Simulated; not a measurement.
# InCu (P6_3/mmc): settings compared

One crystal, InCu, is run at these levels: r2SCAN, PBEsol; tasks: single point, equation of state, band structure.

All numbers are computed with an electronic-structure code; they aren't measurements. Logs are shortened: lines on timing, memory, paths and dates and some standing lists are left out, and cuts for length are marked.

### Step 1. Starting point

Symmetry: P6_3/mmc, No. 194, hexagonal system. Conventional cell: a = 4.177 Å, b = 4.177 Å, c = 4.936 Å, α = 90.00°, β = 90.00°, γ = 120.00°. Around In (site symmetry -6m2) lie 6 Cu at 2.71 Å. Around Cu (site symmetry -3m) lie 2 Cu at 2.47 Å and 6 In at 2.71 Å.

The cell comes from a database or a generator and needn't be the stable form of this composition.

### Step 2. Single point, r2SCAN, 17.52 Å³/atom (volume scaled by 0.94)

input.yaml reads:

```yaml
crystal:
  lattice:
    - [4.0913765755, 0.0, 0.0]
    - [-2.0456882878, 3.5432360509, 0.0]
    - [0.0, 0.0, 4.834898997]
  atoms:
    - { symbol: In, position: [0.6666666667, 0.3333333333, 0.75] }
    - { symbol: In, position: [0.3333333333, 0.6666666667, 0.25] }
    - { symbol: Cu, position: [0.0, 0.0, 0.0] }
    - { symbol: Cu, position: [0.0, 0.0, 0.5] }
hamiltonian:
  xc: r2scan
  pseudopotentials: { kind: paw }
kpoints:
  mp_grid: { grid: [7, 7, 6] }
scf:
  occupations: { method: fermi_dirac, width: 0.05 }
output:
  forces: true
  stress: true
  eigenvalues: true
```

Potentials or basis: built-in PAW.

Command:

```bash
$ dft run input.yaml --threads 2 --pin off --max-ram 5632MiB --backend cpu --events-out ev --progress --plain --runs-dir out
```

Standard output:

```text
Warning: RAYON_NUM_THREADS=2 ignored (pool sized by the plan → 2); use --threads N
Engine: dft, aarch64-unknown-linux-gnu
Pseudopotentials: kind: paw
Pseudopotential: In, paw, valence charge 13, recommended cutoff 500 eV (meta_gga), In.paw
Pseudopotential: Cu, paw, valence charge 19, recommended cutoff 500 eV (meta_gga), Cu.paw
Functional definition: r2SCAN
  parameter k0 = 0.174
  parameter k1 = 0.065
  parameter a1 = 4.9479
  exchange = r2scan_x(k0 = k0, k1 = k1, a1 = a1)
  correlation = r2scan_c
Crystal: 4 atoms, lattice volume = 70.090 Å³
Basis set: ecut = 500 eV, 1811 PW (Γ), exchange–correlation on 120×120×144 points (64 copies of the dense FFT grid, shifted against one another)
Bands: 39, of which v1, the nominal top of the filled ones, is band 32 counted from 1 (31 counted from 0)
Symmetry: 24 space group operations
Space group: P63/mmc (ITA 194), of the structure as read, at distance tolerance 4.1e-5 Å
k-points: 32 of 294
Non-local potential: In, projectors of the file, l = 0: 2, l = 1: 2, l = 2: 2, l = 3: 2
Non-local potential: Cu, projectors of the file, l = 0: 3, l = 1: 2, l = 2: 3, l = 3: 1
PAW form: soft (Blöchl's): semilocal exchange-correlation on the pseudo side does not see the compensation charge
PAW frozen core: In, regenerated for the run's functional (the file was generated under x = pbe(κ = 0.804, μ = 0.2195149727645171), c = pbe(β = 0.06672455060314922))
PAW frozen core: Cu, regenerated for the run's functional (the file was generated under x = pbe(κ = 0.804, μ = 0.2195149727645171), c = pbe(β = 0.06672455060314922))
PAW one-centre angular grid: In, 590 points (default); XC on 289 of its mesh's 2783 points in the sphere
PAW one-centre angular grid: Cu, 590 points (default); XC on 160 Gauss nodes
Initial density: superposition of atomic densities (neutral atoms: chi_scale 0, normalization atom), corrected by the library's trained network
Initial wavefunctions: pseudopotential atomic-orbital guess
Functional: x = r2scan, c = r2scan; τ floored in thin density (d = 2e-4 eV/Å³)
SCF iter   1: F=—  HF=-24486.045178 eV  |F-HF|=—  |Δ(HF+E_count)|=         —  Δρ=2.51e-2  dr2=2.75e-1  dr2_τ=1.03e-2  ethr=1.77e-3  ⟨swp⟩=6.2  Hψ=4758  notcnv=0  defer=8
preconditioner: auto → Kerker (q_TF=auto, 2.687 Å⁻¹)  [metal: Δε(μ)=0.045 eV  Ē_g=13.948 eV  σ=0.050 eV  W_gap=0.22  n_scr=22 (ndim 8)  ℏωp=30.7 eV  f_vac=0.007  D(μ)=1.11/eV (n_scr^D=2)]
SCF iter   2: F=—  HF=-24486.055213 eV  |F-HF|=—  |Δ(HF+E_count)|=   1.00e-2  Δρ=1.40e-2  dr2=6.61e-2  dr2_τ=2.04e-3  ethr=4.30e-4  ⟨swp⟩=2.7  Hψ=2111  notcnv=0  defer=57
preconditioner: auto → Resta (q_TF=auto, 2.687 Å⁻¹)  ε∞=6.0  [insulator: Δε(μ)=0.138 eV  Ē_g=13.799 eV  σ=0.050 eV  W_gap=0.60  n_scr=22 (ndim 8)  ℏωp=30.7 eV  f_vac=0.007  D(μ)=0.77/eV (n_scr^D=2)  ε∞_Penn≈6.0]
SCF iter   3: F=—  HF=-24486.028097 eV  |F-HF|=—  |Δ(HF+E_count)|=   2.71e-2  Δρ=5.64e-3  dr2=1.89e-2  dr2_τ=1.25e-4  ethr=1.03e-4  ⟨swp⟩=2.0  Hψ=2332  notcnv=0  defer=25
automatic band count: iteration 3 solves 38 bands in place of 39: the levels show a gap, and the empty bands left out lie too high to hold charge; the band table lists the bands solved (type scf.n_extra_bands for more)
SCF iter   4: F=—  HF=-24486.023862 eV  |F-HF|=—  |Δ(HF+E_count)|=   4.23e-3  Δρ=8.13e-4  dr2=4.60e-4  dr2_τ=5.91e-6  ethr=2.95e-5  ⟨swp⟩=5.2  Hψ=2831  notcnv=0  defer=44
automatic band count: iteration 4 solves 39 bands in place of 38: the levels no longer show a gap clear of their residuals, so the SCF keeps every band
SCF iter   5: F=—  HF=-24486.024208 eV  |F-HF|=—  |Δ(HF+E_count)|=   3.45e-4  Δρ=6.84e-4  dr2=1.74e-4  dr2_τ=1.72e-6  ethr=7.19e-7  ⟨swp⟩=2.0  Hψ=1911  notcnv=0  defer=43
SCF iter   6: F=—  HF=-24486.024270 eV  |F-HF|=—  |Δ(HF+E_count)|=   6.25e-5  Δρ=1.55e-4  dr2=1.97e-5  dr2_τ=8.95e-8  ethr=2.72e-7  ⟨swp⟩=2.0  Hψ=1623  notcnv=0  defer=43
SCF iter   7: F=—  HF=-24486.024273 eV  |F-HF|=—  |Δ(HF+E_count)|=   2.64e-6  Δρ=4.46e-5  dr2=2.49e-6  dr2_τ=1.54e-8  ethr=3.08e-8  ⟨swp⟩=1.9  Hψ=1396  notcnv=0  defer=43
SCF iter   8: F=-24486.024273 eV  HF=-24486.024273 eV  |F-HF|=8.14e-9  |Δ(HF+E_count)|=   1.47e-7  Δρ=5.21e-6  dr2=2.47e-8  dr2_τ=3.70e-10  ethr=1.56e-10  ⟨swp⟩=7.7  Hψ=6199  notcnv=0
SCF 1 converged in 8 iterations: F = -24486.024273 eV  dr2 = 2.47e-8
SCF converged after 8 iterations
Free energy (F): -24486.024273 eV
Harris-Foulkes:  -24486.024273 eV  (|F-HF|=8.14e-9)
Internal energy: -24486.016701 eV  (E = F + TS)
E sigma→0 (E₀):  -24486.020487 eV
Entropy (-TS):   -0.007572 eV (-1.893 meV/atom)
Fermi energy:    13.296155 eV
--- Per-component energies (eV) ---
  E_band       = -895.250621
  E_kinetic    = 1088.755738
  E_local      = -12125.153381  (includes V_loc(G=0)·N_el)
  E_nonlocal   = 1522.678199
  E_hartree    = 5327.145403
  E_xc         = -572.050424
  E_vxc        = -467.135302  (∫ρ·V_xc dr)
  E_paw        = -11721.600063  (= ΣΔE_a)
  E_vpaw       = -1602.171307  (= ΣTr[D̂ρ^β])
  E_aug_tail   = 0.000293  (compensation charges beyond the density's cutoff)
  E_vtau       = 33.491077  (kinetic-family band-sum trace: ∫τ·v_τ [+ j·A + Jᵃ·Aᵃ] dr)
  E_ewald      = -8007.121342
  E_core_change = 1.328876  (= ΣΔE_core)
  E_smearing   = -0.007572  (= −TS)
  E_closure    = -0.000000  (closes the sum)
  Σ components = -24486.024273   (vs F -24486.024273, Δ=0.00e0)
--- Forces (eV/Å), atoms counted from 1 ---
  atom   1  In     0.00000000    -0.00000000     0.00000000
  atom   2  In     0.00000000     0.00000000     0.00000000
  atom   3  Cu     0.00000000     0.00000000     0.00000000
  atom   4  Cu     0.00000000     0.00000000     0.00000000
  max |Σ_I F_I| component: 2.31e-18 eV/Å
--- Stress (GPa, compression-positive) ---
        4.904240       0.000000       0.000000
        0.000000       4.904240       0.000000
        0.000000       0.000000       6.993271
  P = ⅓ Tr σ = 5.6006 GPa (56.006 kbar)
--- Band table (eV; the first three rows and the last of 32) ---
  k-point 0: bands = ["-103.6683", "-103.6581", "-59.5181", "-59.4977", "-59.4977", "-59.4876", "-59.4876", "-59.4087", "-1.8661", "-1.8661", "-1.8216", "-1.7349", "-1.7349", "-1.7090", "-1.7090", "-1.6269", "-1.5708", "-1.5708", "2.8956", "8.7977", "8.8339", "9.0858", "9.0858", "9.5020", "9.5020", "9.9756", "10.0873", "10.0873", "10.6315", "10.6315", "12.7600", "15.8778", "15.8778", "17.4245", "17.4245", "18.9725", "19.0673", "22.3811", "22.3811"]
  k-point 1: bands = ["-103.6676", "-103.6588", "-59.5108", "-59.4971", "-59.4971", "-59.4882", "-59.4882", "-59.4160", "-1.8753", "-1.8753", "-1.8059", "-1.7390", "-1.7390", "-1.7050", "-1.7050", "-1.6366", "-1.5631", "-1.5631", "3.0976", "7.6519", "8.9126", "9.1590", "9.1590", "9.5561", "9.5561", "10.0369", "10.0369", "10.2797", "10.5119", "10.5119", "13.8054", "16.1066", "16.1066", "17.5010", "17.5010", "19.0728", "19.2562", "21.6462", "21.6462"]
  k-point 2: bands = ["-103.6657", "-103.6606", "-59.4952", "-59.4952", "-59.4909", "-59.4901", "-59.4901", "-59.4361", "-1.8765", "-1.8765", "-1.7978", "-1.7978", "-1.7646", "-1.6662", "-1.6466", "-1.6466", "-1.5648", "-1.5648", "3.7016", "6.0494", "9.2312", "9.3624", "9.3624", "9.7074", "9.7074", "9.8858", "9.8858", "10.1016", "10.2300", "10.2300", "16.0644", "16.6958", "16.6958", "17.6139", "17.6139", "19.3657", "19.7890", "20.3779", "20.6193"]
  k-point 31: bands = ["-103.6632", "-103.6632", "-59.4928", "-59.4928", "-59.4927", "-59.4927", "-59.4635", "-59.4635", "-1.8063", "-1.8063", "-1.7623", "-1.7623", "-1.7004", "-1.7004", "-1.6654", "-1.6654", "-1.6135", "-1.6135", "7.3295", "7.3295", "8.8331", "8.8331", "9.4005", "9.4005", "9.7934", "9.7934", "9.9286", "9.9286", "10.0961", "10.0961", "11.2649", "11.2649", "11.9394", "11.9394", "21.5175", "21.5175", "22.7560", "22.7560", "23.5237"]
```

Run time: 8.5 s. Hardware: 2 threads of Arm Neoverse V1, shared host; peak memory 0.54 GiB.

What came out:

| Item | Value |
| --- | --- |
| Free energy | -24486.0243 eV |
| Pressure | 5.6 GPa |
| Band gap on the k mesh | none (metal or under the smearing width) |

Caveat: the PAW data sets come from PBE, with cores solved anew for the run's functional, which leaves a small shift of forces and pressure.

### Step 3. Single point, r2SCAN, 17.90 Å³/atom (volume scaled by 0.96)

input.yaml: that of step 2 with these lines changed.

```diff
@@ -2,5 +2,5 @@
   lattice:
-    - [4.0913765755, 0.0, 0.0]
-    - [-2.0456882878, 3.5432360509, 0.0]
-    - [0.0, 0.0, 4.834898997]
+    - [4.120190036, 0.0, 0.0]
+    - [-2.060095018, 3.5681892396, 0.0]
+    - [0.0, 0.0, 4.8689487034]
   atoms:
@@ -21 +21,5 @@
   eigenvalues: true
+  write_density: true
+  write_potential: true
+  elf: true
+  volumetric_format: npy
```

Potentials or basis: built-in PAW.

Command:

```bash
$ dft run input.yaml --threads 2 --pin off --max-ram 5632MiB --backend cpu --events-out ev --progress --plain --runs-dir out
```

Run time: 10 s. Hardware: 2 threads of Arm Neoverse V1, shared host; peak memory 0.57 GiB.

The run converged. Its results:

- Free energy: -24486.0658 eV
- Pressure: 3.4 GPa
- Band gap on the k mesh: none (metal or under the smearing width)

Caveat: the PAW data sets come from PBE, with cores solved anew for the run's functional, which leaves a small shift of forces and pressure.

### Step 4. Single point, r2SCAN, 18.27 Å³/atom (volume scaled by 0.98)

input.yaml: that of step 3 with these lines changed.

```diff
@@ -2,5 +2,5 @@
   lattice:
-    - [4.120190036, 0.0, 0.0]
-    - [-2.060095018, 3.5681892396, 0.0]
-    - [0.0, 0.0, 4.8689487034]
+    - [4.1486060376, 0.0, 0.0]
+    - [-2.0743030188, 3.5927982189, 0.0]
+    - [0.0, 0.0, 4.9025287211]
   atoms:
@@ -21,5 +21 @@
   eigenvalues: true
-  write_density: true
-  write_potential: true
-  elf: true
-  volumetric_format: npy
```

Command:

```bash
$ dft run input.yaml --threads 2 --pin off --max-ram 5632MiB --backend cpu --events-out ev --progress --plain --runs-dir out
```

Run time: 8.3 s. Hardware: 2 threads of Arm Neoverse V1, shared host; peak memory 0.56 GiB.

The run converged. Its results:

| Item | Value |
| --- | --- |
| Free energy | -24486.0876 eV |
| Pressure | 1.4 GPa |
| Band gap on the k mesh | none (metal or under the smearing width) |

Caveat: the PAW data sets come from PBE, with cores solved anew for the run's functional, which leaves a small shift of forces and pressure.

(Continued in part 2 of 2.)
